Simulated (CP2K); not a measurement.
Set up this calculation in CP2K 2026.2, as the native input.

* Task: single point
* Functional: PBE
* Potentials or basis: POTENTIAL_UZH Ir GTH-PBE-q17, B GTH-PBE-q3; TZVP-MOLOPT-PBE-GTH basis
* Density cutoff: 6123 eV
* k mesh: 10 × 10 × 10
* Occupations: fermi-dirac, width 0.05 eV
* Spin: no spin polarisation
* SCF solver: diagonalisation with k points
* Quickstep method: GPW
* EPS_DEFAULT: 1.0E-10
* EPS_SCF: 1.0E-6
* MAX_SCF: 100
* SCF_GUESS: ATOMIC
* k points reduced by the point group: yes
* Mesh centred on Gamma: yes
* CHOLESKY: OFF
* EPS_EIGVAL: 1.0E-7
* MIXING METHOD: BROYDEN_MIXING
* MIXING ALPHA: 0.4
* NBUFFER: 8
* NGRIDS: 4
* Basis sets: Ir TZVP-MOLOPT-PBE-GTH-q17, B TZVP-MOLOPT-PBE-GTH-q3
* Potentials: Ir GTH-PBE-q17 of POTENTIAL_UZH, B GTH-PBE-q3 of POTENTIAL_UZH
* ADDED_MOS: [13]
* REL_CUTOFF (Ry): 60 Ry
* MIXING BETA (1/bohr): 1.5 1/bohr
* CUTOFF of the grids: 450 Ry

The system is BIr.

```
CELL_PARAMETERS angstrom
3.04211 0.00000 0.00000
-1.52105 2.63454 0.00000
0.00000 0.00000 2.70297
ATOMIC_POSITIONS crystal
Ir 0.68505 0.34408 0.01266
B 0.99038 0.99667 0.50409
```

The cell comes from a database or a generator and needn't be the stable form of this composition.

The cell isn't the ideal one: atoms moved at random, drawn with an rms of 0.05 Å.

The input as run:

bir_scf.inp

```
&GLOBAL
  PROJECT bir_scf
  RUN_TYPE ENERGY_FORCE
  PRINT_LEVEL LOW
&END GLOBAL
&FORCE_EVAL
  METHOD QS
  STRESS_TENSOR ANALYTICAL
  &DFT
    BASIS_SET_FILE_NAME BASIS_MOLOPT_UZH
    POTENTIAL_FILE_NAME POTENTIAL_UZH
    &MGRID
      CUTOFF 450
      REL_CUTOFF 60
      NGRIDS 4
    &END MGRID
    &QS
      METHOD GPW
      EPS_DEFAULT 1.0E-10
    &END QS
    &KPOINTS
      SCHEME MONKHORST-PACK 10 10 10
      GAMMA_CENTERED T
      SYMMETRY T
      SYMMETRY_BACKEND SPGLIB
    &END KPOINTS
    &SCF
      SCF_GUESS ATOMIC
      EPS_SCF 1.0E-6
      MAX_SCF 100
      ADDED_MOS 13
      CHOLESKY OFF
      EPS_EIGVAL 1.0E-7
      &DIAGONALIZATION ON
        ALGORITHM STANDARD
      &END DIAGONALIZATION
      &MIXING ON
        METHOD BROYDEN_MIXING
        ALPHA 0.4
        BETA 1.5
        NBUFFER 8
      &END MIXING
      &SMEAR ON
        METHOD FERMI_DIRAC
        ELECTRONIC_TEMPERATURE [K] 580.226
      &END SMEAR
    &END SCF
    &XC
      &XC_FUNCTIONAL
        &GGA_X_PBE
        &END GGA_X_PBE
        &GGA_C_PBE
        &END GGA_C_PBE
      &END XC_FUNCTIONAL
    &END XC
    &PRINT
      &KPOINTS ON
      &END KPOINTS
      &MULLIKEN ON
      &END MULLIKEN
      &MO ON
        ENERGIES T
        OCCUPATION_NUMBERS T
        &EACH
          QS_SCF 0
        &END EACH
        ADD_LAST NUMERIC
      &END MO
      &LOWDIN ON
      &END LOWDIN
      &HIRSHFELD ON
        SHAPE_FUNCTION DENSITY
      &END HIRSHFELD
    &END PRINT
  &END DFT
  &SUBSYS
    &CELL
      ABC 3.0421080792 3.0421080792 2.7029723100
      ALPHA_BETA_GAMMA 90.0000000000 90.0000000000 120.0000000004
      PERIODIC XYZ
    &END CELL
    &COORD
      SCALED
      Ir  0.6850460000 0.3440820000 0.0126620000
      B   -0.0096180000 -0.0033280000 0.5040900000
    &END COORD
    &KIND Ir
      BASIS_SET TZVP-MOLOPT-PBE-GTH-q17
      POTENTIAL GTH-PBE-q17
    &END KIND
    &KIND B
      BASIS_SET TZVP-MOLOPT-PBE-GTH-q3
      POTENTIAL GTH-PBE-q3
    &END KIND
    &PRINT
      &ATOMIC_COORDINATES ON
      &END ATOMIC_COORDINATES
      &CELL ON
      &END CELL
      &SYMMETRY ON
      &END SYMMETRY
    &END PRINT
  &END SUBSYS
  &PRINT
    &FORCES ON
    &END FORCES
    &STRESS_TENSOR ON
    &END STRESS_TENSOR
  &END PRINT
&END FORCE_EVAL
```

Potentials or basis: POTENTIAL_UZH Ir GTH-PBE-q17, B GTH-PBE-q3; TZVP-MOLOPT-PBE-GTH basis.

Command:

```bash
$ OMP_NUM_THREADS=1 cp2k.psmp -i bir_scf.inp -o bir_scf.out
```

Results of the run:

```
Pressure               : 2.0 GPa
Largest force          : 0.788 eV/Å
Band gap on the k mesh : none (metal or under the smearing width)
Mulliken charges       : Ir -0.77; B +0.77 e
Hirshfeld charges      : Ir +0.09; B -0.09 e
```

Caveat: Mulliken charges move with the basis; the basis of atomic orbitals isn't converged, which shifts pressures, moduli and gaps.

Wall time 2.7 min on 1 thread of Arm Neoverse V2, on a shared host, peak memory 0.4 GiB.
